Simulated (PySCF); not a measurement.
# AtBr: changing the method, part 2 of 2

PySCF 2.14.0; each run moves one setting of the base script, with the edits that it forces. Earlier steps stand in the parts before.

## 6. Pbe (RKS)

Edit 4 changes functional: none (Hartree–Fock) → pbe; SCF type: RHF → RKS.

input.py reads:

```python
from pyscf import gto, dft

mol = gto.M(
    atom='At 0 0 0; Br 0 0 2.286',
    basis='def2-svpd',
    ecp={'At': 'def2-svpd'},
    charge=0,
    spin=0,
    verbose=4,
)
mf = dft.RKS(mol, xc='pbe')
mf.kernel()
mf.mulliken_pop()
mf.dip_moment()
print('orbital energies (hartree):', mf.mo_energy[..., max(0, mol.nelec[1]-3):mol.nelec[0]+3].round(4))
```

Started as:

```bash
$ OMP_NUM_THREADS=1 python input.py
```

The program printed:

```text
[... 20 set-up lines left out, the same as in an earlier log ...]
******** <class 'pyscf.dft.rks.RKS'> ********
method = RKS
[... 12 set-up lines left out, the same as in an earlier log ...]
XC library pyscf.dft.libxc version 7.0.0
    S. Lehtola, C. Steigemann, M. J.T. Oliveira, and M. A.L. Marques.,  SoftwareX 7, 1–5 (2018)
XC functionals = pbe
    J. P. Perdew, K. Burke, and M. Ernzerhof.,  Phys. Rev. Lett. 77, 3865 (1996)
    J. P. Perdew, K. Burke, and M. Ernzerhof.,  Phys. Rev. Lett. 78, 1396 (1997)
    J. P. Perdew, K. Burke, and M. Ernzerhof.,  Phys. Rev. Lett. 77, 3865 (1996)
    J. P. Perdew, K. Burke, and M. Ernzerhof.,  Phys. Rev. Lett. 78, 1396 (1997)
radial grids:
    Treutler-Ahlrichs [JCP 102, 346 (1995); DOI:10.1063/1.469408] (M4) radial grids
[... 1 set-up line left out, the same as in an earlier log ...]
becke partition: Becke, JCP 88, 2547 (1988); DOI:10.1063/1.454033
pruning grids: <function nwchem_prune>
grids dens level: 3
symmetrized grids: False
atomic radii adjust function: <function treutler_atomic_radii_adjust>
small_rho_cutoff = 0
[... 2 set-up lines left out, the same as in an earlier log ...]
tot grids = 44432
init E= -2802.97523305218
  HOMO = -0.710327113479214  LUMO = -0.667058887014645  gap/eV = 1.17739
cycle= 1 E= -2833.82579516749  delta_E= -30.9  |g|= 2.86  |ddm|= 13.2

WARN: HOMO -0.0202590465310789 == LUMO -0.0202590465310174

cycle= 2 E= -2828.45677317891  delta_E= 5.37  |g|= 4.18  |ddm|= 10.6
  HOMO = -0.252132022449102  LUMO = -0.162828499845403  gap/eV = 2.43007
cycle= 3 E= -2835.69581934381  delta_E= -7.24  |g|= 0.738  |ddm|= 7.13
  HOMO = -0.220111675627796  LUMO = -0.131658001247189  gap/eV = 2.40695
cycle= 4 E= -2835.75870083991  delta_E= -0.0629  |g|= 0.711  |ddm|= 2.09
  HOMO = -0.196683693051652  LUMO = -0.0996970617313977  gap/eV = 2.63914
cycle= 5 E= -2835.92926180038  delta_E= -0.171  |g|= 0.17  |ddm|= 1.04
  HOMO = -0.216580688454927  LUMO = -0.117944388528613  gap/eV = 2.68403
cycle= 6 E= -2835.93796294904  delta_E= -0.0087  |g|= 0.0566  |ddm|= 0.256
  HOMO = -0.219269373347611  LUMO = -0.119861527928101  gap/eV = 2.70503
cycle= 7 E= -2835.93875446632  delta_E= -0.000792  |g|= 0.00761  |ddm|= 0.0728
  HOMO = -0.218092005432963  LUMO = -0.118847595162237  gap/eV = 2.70058
cycle= 8 E= -2835.93876735868  delta_E= -1.29e-05  |g|= 0.00274  |ddm|= 0.0167
  HOMO = -0.218042427995528  LUMO = -0.118792319016443  gap/eV = 2.70073
cycle= 9 E= -2835.93877019204  delta_E= -2.83e-06  |g|= 0.000245  |ddm|= 0.00407
  HOMO = -0.21807241586452  LUMO = -0.118817213561286  gap/eV = 2.70087
cycle= 10 E= -2835.93877020471  delta_E= -1.27e-08  |g|= 9.7e-05  |ddm|= 0.000419
  HOMO = -0.218077433347928  LUMO = -0.118820036250078  gap/eV = 2.70093
cycle= 11 E= -2835.93877020914  delta_E= -4.43e-09  |g|= 4.86e-06  |ddm|= 0.00016
  HOMO = -0.218077796036529  LUMO = -0.118820499042947  gap/eV = 2.70093
cycle= 12 E= -2835.93877020915  delta_E= -1.05e-11  |g|= 1.2e-06  |ddm|= 1.01e-05
  HOMO = -0.218077649295337  LUMO = -0.118820302022613  gap/eV = 2.70093
Extra cycle  E= -2835.93877020916  delta_E= -2.27e-12  |g|= 1.21e-06  |ddm|= 3.85e-06
converged SCF energy = -2835.93877020916
 ** Mulliken pop  **
pop of  0 At 5s           2.85596
pop of  0 At 6s          -0.76190
pop of  0 At 7s           1.39847
pop of  0 At 8s           0.47875
pop of  0 At 9s          -0.01360
pop of  0 At 5px          1.05183
pop of  0 At 5py          1.05183
pop of  0 At 5pz          1.08442
pop of  0 At 6px          0.97395
pop of  0 At 6py          0.97395
pop of  0 At 6pz          0.93038
pop of  0 At 7px          1.00549
pop of  0 At 7py          1.00549
pop of  0 At 7pz          0.56575
pop of  0 At 8px          0.89761
pop of  0 At 8py          0.89761
pop of  0 At 8pz          0.15305
pop of  0 At 9px          0.01775
pop of  0 At 9py          0.01775
pop of  0 At 9pz         -0.01459
pop of  0 At 5dxy         1.95813
pop of  0 At 5dyz         1.95672
pop of  0 At 5dz^2        1.95506
pop of  0 At 5dxz         1.95672
pop of  0 At 5dx2-y2      1.95813
pop of  0 At 6dxy         0.04268
pop of  0 At 6dyz         0.07667
pop of  0 At 6dz^2        0.07078
pop of  0 At 6dxz         0.07667
pop of  0 At 6dx2-y2      0.04268
pop of  0 At 7dxy        -0.00086
pop of  0 At 7dyz        -0.00122
pop of  0 At 7dz^2       -0.00400
pop of  0 At 7dxz        -0.00122
pop of  0 At 7dx2-y2     -0.00086
pop of  1 Br 1s           1.99992
pop of  1 Br 2s           1.99956
pop of  1 Br 3s           1.99020
pop of  1 Br 4s           1.49406
pop of  1 Br 5s           0.47901
pop of  1 Br 6s           0.05967
pop of  1 Br 2px          1.99892
pop of  1 Br 2py          1.99892
pop of  1 Br 2pz          1.99856
pop of  1 Br 3px          1.99224
pop of  1 Br 3py          1.99224
pop of  1 Br 3pz          1.98847
pop of  1 Br 4px          0.89356
pop of  1 Br 4py          0.89356
pop of  1 Br 4pz          0.61254
pop of  1 Br 5px          1.04170
pop of  1 Br 5py          1.04170
pop of  1 Br 5pz          0.64788
pop of  1 Br 6px          0.04934
pop of  1 Br 6py          0.04934
pop of  1 Br 6pz          0.00657
pop of  1 Br 3dxy         1.63808
pop of  1 Br 3dyz         1.63629
pop of  1 Br 3dz^2        1.63564
pop of  1 Br 3dxz         1.63629
pop of  1 Br 3dx2-y2      1.63808
pop of  1 Br 4dxy         0.34873
pop of  1 Br 4dyz         0.35071
pop of  1 Br 4dz^2        0.35147
pop of  1 Br 4dxz         0.35071
pop of  1 Br 4dx2-y2      0.34874
pop of  1 Br 5dxy         0.01335
pop of  1 Br 5dyz         0.03403
pop of  1 Br 5dz^2        0.03825
pop of  1 Br 5dxz         0.03403
pop of  1 Br 5dx2-y2      0.01335
pop of  1 Br 6dxy        -0.00013
pop of  1 Br 6dyz         0.02440
pop of  1 Br 6dz^2       -0.00030
pop of  1 Br 6dxz         0.02440
pop of  1 Br 6dx2-y2     -0.00013
 ** Mulliken atomic charges  **
charge of    0At =      0.34397
charge of    1Br =     -0.34397
Dipole moment(X, Y, Z, Debye):  0.00000, -0.00000, -0.82493
orbital energies (hartree): [-0.3221 -0.2181 -0.2181 -0.1188 -0.0102  0.0217]
```

Wall time 4.4 s (1 thread of Arm Neoverse V1, shared host); peak memory 0.27 GiB.

Outcome: E(SCF) = -2835.938770 Eh, 12 cycles, μ = 0.82 D.

## 7. Pbe0 (RKS)

Edit 5 changes functional: none (Hartree–Fock) → pbe0; SCF type: RHF → RKS.

input.py reads:

```python
from pyscf import gto, dft

mol = gto.M(
    atom='At 0 0 0; Br 0 0 2.286',
    basis='def2-svpd',
    ecp={'At': 'def2-svpd'},
    charge=0,
    spin=0,
    verbose=4,
)
mf = dft.RKS(mol, xc='pbe0')
mf.kernel()
mf.mulliken_pop()
mf.dip_moment()
print('orbital energies (hartree):', mf.mo_energy[..., max(0, mol.nelec[1]-3):mol.nelec[0]+3].round(4))
```

Started as:

```bash
$ OMP_NUM_THREADS=1 python input.py
```

The program printed:

```text
[... 36 set-up lines left out, the same as in an earlier log ...]
XC functionals = pbe0
    C. Adamo and V. Barone.,  J. Chem. Phys. 110, 6158 (1999)
    M. Ernzerhof and G. E. Scuseria.,  J. Chem. Phys. 110, 5029 (1999)
[... 12 set-up lines left out, the same as in an earlier log ...]
init E= -2802.80406699393
  HOMO = -0.740578654182864  LUMO = -0.679447818045745  gap/eV = 1.66345
cycle= 1 E= -2834.33758800436  delta_E= -31.5  |g|= 2.52  |ddm|= 12.8

WARN: HOMO 0.0104377295600424 == LUMO 0.010437729560133

cycle= 2 E= -2830.38820615541  delta_E= 3.95  |g|= 3.35  |ddm|= 9.89
  HOMO = -0.302112966362717  LUMO = -0.162959755585455  gap/eV = 3.78655
cycle= 3 E= -2835.73423649948  delta_E= -5.35  |g|= 0.794  |ddm|= 6.95
  HOMO = -0.270587380457735  LUMO = -0.124228906274709  gap/eV = 3.98262
cycle= 4 E= -2835.96930850411  delta_E= -0.235  |g|= 0.391  |ddm|= 1.74
  HOMO = -0.235030635053394  LUMO = -0.0711715355781237  gap/eV = 4.45883
cycle= 5 E= -2836.01061619086  delta_E= -0.0413  |g|= 0.135  |ddm|= 0.635
  HOMO = -0.253744561884348  LUMO = -0.0860795130242877  gap/eV = 4.56240
cycle= 6 E= -2836.01499523778  delta_E= -0.00438  |g|= 0.0309  |ddm|= 0.164
  HOMO = -0.259279129611755  LUMO = -0.089839613730355  gap/eV = 4.61068
cycle= 7 E= -2836.01527566372  delta_E= -0.00028  |g|= 0.00535  |ddm|= 0.0473
  HOMO = -0.25905969952257  LUMO = -0.0893534572041261  gap/eV = 4.61794
cycle= 8 E= -2836.01528373327  delta_E= -8.07e-06  |g|= 0.00173  |ddm|= 0.00874
  HOMO = -0.259027251054172  LUMO = -0.0893084616290452  gap/eV = 4.61828
cycle= 9 E= -2836.01528475268  delta_E= -1.02e-06  |g|= 0.000238  |ddm|= 0.00284
  HOMO = -0.259012748397972  LUMO = -0.0893013427216758  gap/eV = 4.61808
cycle= 10 E= -2836.01528477761  delta_E= -2.49e-08  |g|= 1.77e-05  |ddm|= 0.000465
  HOMO = -0.259011853162173  LUMO = -0.089299422923105  gap/eV = 4.61811
cycle= 11 E= -2836.01528477771  delta_E= -9.96e-11  |g|= 3.32e-06  |ddm|= 3.9e-05
  HOMO = -0.25901214113471  LUMO = -0.0892999020562968  gap/eV = 4.61811
Extra cycle  E= -2836.01528477772  delta_E= -2.27e-12  |g|= 2.59e-06  |ddm|= 8.79e-06
converged SCF energy = -2836.01528477772
 ** Mulliken pop  **
pop of  0 At 5s           2.85216
pop of  0 At 6s          -0.76280
pop of  0 At 7s           1.36335
pop of  0 At 8s           0.51948
pop of  0 At 9s          -0.01820
pop of  0 At 5px          1.04999
pop of  0 At 5py          1.04999
pop of  0 At 5pz          1.08336
pop of  0 At 6px          0.97508
pop of  0 At 6py          0.97508
pop of  0 At 6pz          0.92941
pop of  0 At 7px          1.01537
pop of  0 At 7py          1.01537
pop of  0 At 7pz          0.56011
pop of  0 At 8px          0.90160
pop of  0 At 8py          0.90160
pop of  0 At 8pz          0.14863
pop of  0 At 9px          0.01205
pop of  0 At 9py          0.01205
pop of  0 At 9pz         -0.01283
pop of  0 At 5dxy         1.95962
pop of  0 At 5dyz         1.95891
pop of  0 At 5dz^2        1.95750
pop of  0 At 5dxz         1.95891
pop of  0 At 5dx2-y2      1.95962
pop of  0 At 6dxy         0.04099
pop of  0 At 6dyz         0.07179
pop of  0 At 6dz^2        0.06999
pop of  0 At 6dxz         0.07179
pop of  0 At 6dx2-y2      0.04099
pop of  0 At 7dxy        -0.00064
pop of  0 At 7dyz        -0.00549
pop of  0 At 7dz^2       -0.00483
pop of  0 At 7dxz        -0.00549
pop of  0 At 7dx2-y2     -0.00064
pop of  1 Br 1s           1.99992
pop of  1 Br 2s           1.99962
pop of  1 Br 3s           1.99177
pop of  1 Br 4s           1.45798
pop of  1 Br 5s           0.52426
pop of  1 Br 6s           0.04291
pop of  1 Br 2px          1.99896
pop of  1 Br 2py          1.99896
pop of  1 Br 2pz          1.99861
pop of  1 Br 3px          1.99349
pop of  1 Br 3py          1.99349
pop of  1 Br 3pz          1.98990
pop of  1 Br 4px          0.89010
pop of  1 Br 4py          0.89010
pop of  1 Br 4pz          0.60511
pop of  1 Br 5px          1.05681
pop of  1 Br 5py          1.05681
pop of  1 Br 5pz          0.67142
pop of  1 Br 6px          0.04233
pop of  1 Br 6py          0.04233
pop of  1 Br 6pz          0.00664
pop of  1 Br 3dxy         1.64063
pop of  1 Br 3dyz         1.63885
pop of  1 Br 3dz^2        1.63826
pop of  1 Br 3dxz         1.63885
pop of  1 Br 3dx2-y2      1.64063
pop of  1 Br 4dxy         0.34755
pop of  1 Br 4dyz         0.34957
pop of  1 Br 4dz^2        0.35045
pop of  1 Br 4dxz         0.34957
pop of  1 Br 4dx2-y2      0.34756
pop of  1 Br 5dxy         0.01192
pop of  1 Br 5dyz         0.03120
pop of  1 Br 5dz^2        0.03829
pop of  1 Br 5dxz         0.03120
pop of  1 Br 5dx2-y2      0.01191
pop of  1 Br 6dxy        -0.00007
pop of  1 Br 6dyz         0.01939
pop of  1 Br 6dz^2       -0.00046
pop of  1 Br 6dxz         0.01939
pop of  1 Br 6dx2-y2     -0.00007
 ** Mulliken atomic charges  **
charge of    0At =      0.35614
charge of    1Br =     -0.35614
Dipole moment(X, Y, Z, Debye): -0.00000, -0.00000, -0.90191
orbital energies (hartree): [-0.3732 -0.259  -0.259  -0.0893  0.0119  0.0361]
```

It took 4.3 s on 1 thread of Arm Neoverse V1, shared host; peak memory 0.27 GiB.

Outcome: E(SCF) = -2836.015285 Eh, 11 cycles, μ = 0.90 D.

## 8. Side by side

This closing draws on all 2 parts.

```
       run  E(SCF) (hartree)  from base (eV)  cycles  gap (eV)  SCF dipole (D)                           after the SCF
      base      -2833.423343               0      11      9.93            1.01                                     n/a
 SCF alone      -2833.423343          0.0000      11      9.93            1.01                                     n/a
       MP2      -2833.423343          0.0000      11      9.93            1.01              MP2 correlation -10.754 eV
       MP2      -2833.423343          0.0000      11      9.93            1.01  MP2 correlation -9.438 eV, core frozen
 pbe (RKS)      -2835.938770  not comparable      12      2.70            0.82                                     n/a
pbe0 (RKS)      -2836.015285  not comparable      11      4.62            0.90                                     n/a
```

Wall time on 1 thread of Arm Neoverse V1, shared host, start-up included: base 1.6 s; SCF alone 1.5 s; MP2 2 s; MP2 1.8 s; pbe (RKS) 4.4 s; pbe0 (RKS) 4.3 s.

What this shows: The gap between the frontier levels is 2.7 eV with pbe (0 % exact exchange) and 4.6 eV with pbe0 (25 %): exact exchange opens it. Total energies of different functionals can't be compared with each other; differences within one functional can.
